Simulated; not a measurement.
# BeSe+ (quartet): from Hartree-Fock to the top rungs at distance Se1–Be2 = 3.306 Å, cc-pVDZ, part 2 of 2

Gaussian basis; cc-pVDZ, core rule «outside noble gas», up to 15 orbitals frozen.

**8. CCSDT(Q) on UHF**

The input, in.yaml:

```yaml
crystal:
  periodic: [false, false, false]
  atoms:
    - {symbol: Se, position_ang: [0.000000, 0.000000, 0.000000]}
    - {symbol: Be, position_ang: [0.000000, 0.000000, 3.306000]}
basis:
  gaussian: {orbitals: cc-pVDZ}
total_charge: 1
magnetization: {spin_polarized: true, initial_magnetization: 3}
correlation: {method: ccsdt_q, electrons: outside_noble_gas}
```

Command:

```sh
> dft run in.yaml --threads 1 --pin off --events-out ev --progress --plain --max-ram 2393MiB
```

Output (excerpt; [...] marks lines left out):

```text
Functional definition: HF
  name "HF"
  cite "Fock, Z. Phys. 61, 126 (1930) doi:10.1007/BF01340294"
  parent pbe
[...]
756 factors; integrals over basis functions are off by at most 1.7e-7 eV
[...]
mean field -65691.18767472 eV, -2414.1066199597 hartree, gradient 2.2e-6 eV, S^2 3.802268; 10 other end points of the search recorded, 0 dependent functions left out
determinant -65691.18767472 eV, -2414.1066199597 hartree, with singles and doubles -65693.89533527 eV, -2414.2061246498 hartree
determinant -65690.25527364 eV, -2414.0723548519 hartree, with singles and doubles -65692.70868809 eV, -2414.1625161699 hartree
determinant -65688.80220507 eV, -2414.0189555668 hartree, with singles and doubles -65691.90759761 eV, -2414.1330766378 hartree
15 core orbitals not correlated: weight in the atoms' cores, before any rotation towards them, 1.000 or more for the frozen orbitals, at most 0.000 for the correlated occupied ones
reference -65691.18767472 eV, -2414.1066199597 hartree; 5, 2 occupied and 21, 24 virtual orbitals, 756 factors
second order -2.13689290 eV of doubles, -0.00000000 eV of singles
cycle   1  -2.51322687 eV  change   -3.8e-1 eV  update   6.1e-2
[...]
cycle  23  -2.79686104 eV  change   -3.3e-7 eV  update   3.7e-7
perturbative correction -0.00483329 eV, -0.0001776203 hartree
Total energy: -65693.98936906 eV, -2414.2095803275 hartree
```

Run time: 6.5 s. Hardware: 1 thread of AMD EPYC 7B13, shared host.

From the report: ⟨S²⟩ of the determinant 3.802 (pure quartet: 3.75); correlation -2.8017 eV; T1 0.049; largest double amplitude 0.09.

**9. CASSCF and MRCISD+Q, 5 electrons in 5 orbitals**

The input, in.yaml:

```yaml
crystal:
  periodic: [false, false, false]
  atoms:
    - {symbol: Se, position_ang: [0.000000, 0.000000, 0.000000]}
    - {symbol: Be, position_ang: [0.000000, 0.000000, 3.306000]}
basis:
  gaussian: {orbitals: cc-pVDZ}
total_charge: 1
magnetization: {spin_polarized: false, initial_magnetization: 3}
correlation: {method: fic_mrcisd_q, electrons: outside_noble_gas, active_space: {window: {electrons: 5, orbitals: 5}}}
```

Same command.

Output (excerpt; [...] marks lines left out):

```text
Functional definition: HF
  name "HF"
  cite "Fock, Z. Phys. 61, 126 (1930) doi:10.1007/BF01340294"
  parent pbe
[...]
456 factors; integrals over basis functions are off by at most 6.9e-4 eV
[...]
mean field -65691.00989461 eV, -2414.1000866610 hartree, gradient 2.3e-6 eV, S^2 3.750000; 9 other end points of the search recorded, 0 dependent functions left out
reference -65691.00989461 eV, -2414.1000866610 hartree; 20, 17 occupied and 21, 24 virtual orbitals, 456 factors
state -65691.35965075 eV, -2414.1129399621 hartree
contracted CI cycle   1: correlation 0.00000000 eV, 0.0000000000 hartree, residual 1.07e1 eV
contracted CI cycle   2: correlation -2.38634241 eV, -0.0876964662 hartree, residual 1.57e0 eV
contracted CI cycle   3: correlation -2.45508801 eV, -0.0902228202 hartree, residual 4.42e-1 eV
contracted CI cycle   4: correlation -2.46228146 eV, -0.0904871747 hartree, residual 1.62e-1 eV
contracted CI cycle   5: correlation -2.46305763 eV, -0.0905156985 hartree, residual 5.43e-2 eV
contracted CI cycle   6: correlation -2.46312790 eV, -0.0905182807 hartree, residual 1.61e-2 eV
contracted CI cycle   7: correlation -2.46313415 eV, -0.0905185103 hartree, residual 4.43e-3 eV
contracted CI cycle   8: correlation -2.46313467 eV, -0.0905185295 hartree, residual 1.53e-3 eV
contracted CI cycle   9: correlation -2.46313474 eV, -0.0905185320 hartree, residual 5.50e-4 eV
state -65691.35965075 eV, -2414.1129399621 hartree; corrected -65693.97386221 eV, -2414.2090104615 hartree
Total energy: -65693.97386221 eV, -2414.2090104615 hartree
```

It took 2.4 s on 1 thread of AMD EPYC 7B13, shared host.

From the report: 11 determinants; active occupations 1.95, 1.00, 1.00, 1.00, 0.05.

**10. CASSCF and NEVPT2, 5 electrons in 5 orbitals**

Edit in.yaml of step 9 so:

```diff
@@ -9,2 +9,2 @@
 magnetization: {spin_polarized: false, initial_magnetization: 3}
-correlation: {method: fic_mrcisd_q, electrons: outside_noble_gas, active_space: {window: {electrons: 5, orbitals: 5}}}
+correlation: {method: sc_nevpt2, electrons: outside_noble_gas, active_space: {window: {electrons: 5, orbitals: 5}}}
```

The command is unchanged.

Output:

```text
Functional definition: HF
  name "HF"
  cite "Fock, Z. Phys. 61, 126 (1930) doi:10.1007/BF01340294"
  parent pbe
  exchange = exact_x
  correlation = 0
456 factors; integrals over basis functions are off by at most 6.9e-4 eV
mean field evaluation 1: about -65690.4876 eV, gradient 8.3e0 eV
mean field evaluation 2: about -65690.4940 eV, gradient 8.3e0 eV
mean field evaluation 4: about -65690.9568 eV, gradient 1.1e0 eV
mean field evaluation 8: about -65690.9951 eV, gradient 4.9e-1 eV
mean field evaluation 16: about -65691.0099 eV, gradient 2.3e-6 eV
mean field evaluation 32: about -65690.5905 eV, gradient 1.1e0 eV
mean field evaluation 64: about -65691.0091 eV, gradient 1.3e-1 eV
mean field -65691.00989461 eV, -2414.1000866610 hartree, gradient 2.3e-6 eV, S^2 3.750000; 9 other end points of the search recorded, 0 dependent functions left out
reference -65691.00989461 eV, -2414.1000866610 hartree; 20, 17 occupied and 21, 24 virtual orbitals, 456 factors
state -65691.35965075 eV, -2414.1129399621 hartree
state -65691.35965075 eV, -2414.1129399621 hartree; corrected -65693.43013803 eV, -2414.1890289665 hartree
Total energy: -65693.43013803 eV, -2414.1890289665 hartree
```

It took 2 s on 1 thread of AMD EPYC 7B13, shared host.

From the report: 11 determinants; active occupations 1.95, 1.00, 1.00, 1.00, 0.05.

**11. Full CI**

Edit in.yaml of step 10 so:

```diff
@@ -9,2 +9,2 @@
 magnetization: {spin_polarized: false, initial_magnetization: 3}
-correlation: {method: sc_nevpt2, electrons: outside_noble_gas, active_space: {window: {electrons: 5, orbitals: 5}}}
+correlation: {method: fci, electrons: outside_noble_gas}
```

Same command.

Output (excerpt; [...] marks lines left out):

```text
Functional definition: HF
  name "HF"
  cite "Fock, Z. Phys. 61, 126 (1930) doi:10.1007/BF01340294"
  parent pbe
[...]
756 factors; integrals over basis functions are off by at most 1.7e-7 eV
[...]
mean field -65691.00990685 eV, -2414.1000871111 hartree, gradient 2.1e-6 eV, S^2 3.750000; 9 other end points of the search recorded, 0 dependent functions left out
[...]
determinant -65691.00990685 eV, -2414.1000871111 hartree, with singles and doubles -65693.85868081 eV, -2414.2047776230 hartree
determinant -65690.15866456 eV, -2414.0688045339 hartree, with singles and doubles -65692.70018170 eV, -2414.1622035660 hartree
15 core orbitals not correlated: weight in the atoms' cores, before any rotation towards them, 1.000 or more for the frozen orbitals, at most 0.000 for the correlated occupied ones
reference -65691.00990685 eV, -2414.1000871111 hartree; 5, 2 occupied and 21, 24 virtual orbitals, 756 factors
state -65693.97879850 eV, -2414.2091918668 hartree
Total energy: -65693.97879850 eV, -2414.2091918668 hartree
```

Wall time 2.2 min (1 thread of AMD EPYC 7B13, shared host); peak memory 0.83 GiB.

From the report: 5,352,180 determinants, symmetry A2.

**12. Natural occupations**

Natural occupations of the FCI state about the gap (report; correlated orbitals 1 to 10): 1.962, 1.903, 0.994, 0.994, 0.987, 0.050, 0.019, 0.019, 0.011, 0.011. The count of effectively unpaired electrons, Σ n²(2 − n)², is 3.05; a single determinant of this spin has 3.

**13. All levels against the top one**

The yardstick is full CI for this spin, exact in this basis with these frozen cores. Rows without a time are mean-field rows or come out of runs for another level: lower rungs of the coupled-cluster runs, CASSCF and MRCISD of the multireference runs, or the Hartree-Fock search. The times of RCCSD(T), UCCSD(T) include forces.

Differences are taken before rounding.

```csv
method,energy from the lowest ROHF (meV),from FCI (meV),time
ROHF,0.0,+2968.9,
UHF,-177.8,+2791.1,
RMP2,-2260.9,+708.0,
UMP2,-2314.6,+654.3,
CISD,-2757.7,+211.2,2 s
RCCSD,-2864.2,+104.7,
UCCSD,-2894.7,+74.2,
RCCSD(T),-2943.5,+25.4,3.1 s
UCCSD(T),-2957.6,+11.3,2.2 s
BCCD(T),-2946.2,+22.8,2.4 s
RCCSDT,-2962.3,+6.6,
UCCSDT,-2974.6,-5.7,
RCCSDT(Q),-2968.2,+0.7,6 s
UCCSDT(Q),-2979.5,-10.6,6.5 s
CASSCF pair,-349.8,+2619.1,
NEVPT2 pair,-2420.2,+548.7,2 s
MRCISD pair,-2812.9,+156.0,
MRCISD+Q pair,-2964.0,+4.9,2.4 s
FCI,-2968.9,0,2.2 min
```

Among the levels timed on like hardware and quicker than the yardstick, those that no quicker one beats, quickest first: NEVPT2 pair (2 s, +548.7 meV); CISD (2 s, +211.2 meV); UCCSD(T) (2.2 s, +11.3 meV); MRCISD+Q pair (2.4 s, +4.9 meV); RCCSDT(Q) (6 s, +0.7 meV).

**14. What came out**

The summary covers parts 1 to 2.

| quantity | value |
| --- | --- |
| FCI from the ROHF energy | -2.9689 eV |
| RMP2 from FCI | +708.0 meV |
| UMP2 from FCI | +654.3 meV |
| RCCSD from FCI | +104.7 meV |
| RCCSD(T) from FCI | +25.4 meV |
| UCCSD(T) from FCI | +11.3 meV |
| RCCSDT(Q) from FCI | +0.7 meV |
| UCCSDT(Q) from FCI | -10.6 meV |
| NEVPT2 pair from FCI | +548.7 meV |
| MRCISD+Q pair from FCI | +4.9 meV |
| levels within 1 kcal/mol (43 meV) | RCCSD(T), UCCSD(T), BCCD(T), RCCSDT, UCCSDT, RCCSDT(Q), UCCSDT(Q), MRCISD+Q pair |
| T1 diagnostic | 0.071 |
| effectively unpaired electrons | 3.05 |

RCCSD(T) misses by +25.4 meV, 0.9 % of the correlation energy. UCCSDT, UCCSDT(Q) fall below full CI: unrestricted runs freeze a spin-polarised core, another one than full CI's, and coupled cluster isn't variational. The occupations are near whole numbers, but T1 = 0.071 shows that the orbitals relax strongly. Of the multireference levels listed MRCISD+Q pair comes nearest in total energy (+4.9 meV), which doesn't show that its space is the better one. These misses are within one basis, not against nature; the frozen cores of restricted and unrestricted runs differ, which can shift their rows.

Levels on UHF freeze UHF's core orbitals, full CI those of ROHF, so the U rows can settle a little off it for that reason alone.

With open shells the CI space here admits some higher excitations, so it is larger than plain CISD.

For cost: RCCSDT(Q) gets within 0.7 meV in 6 s, where FCI took 2.2 min; the quickest level in the cost chart, NEVPT2 pair, takes 2 s and misses by 548.7 meV.
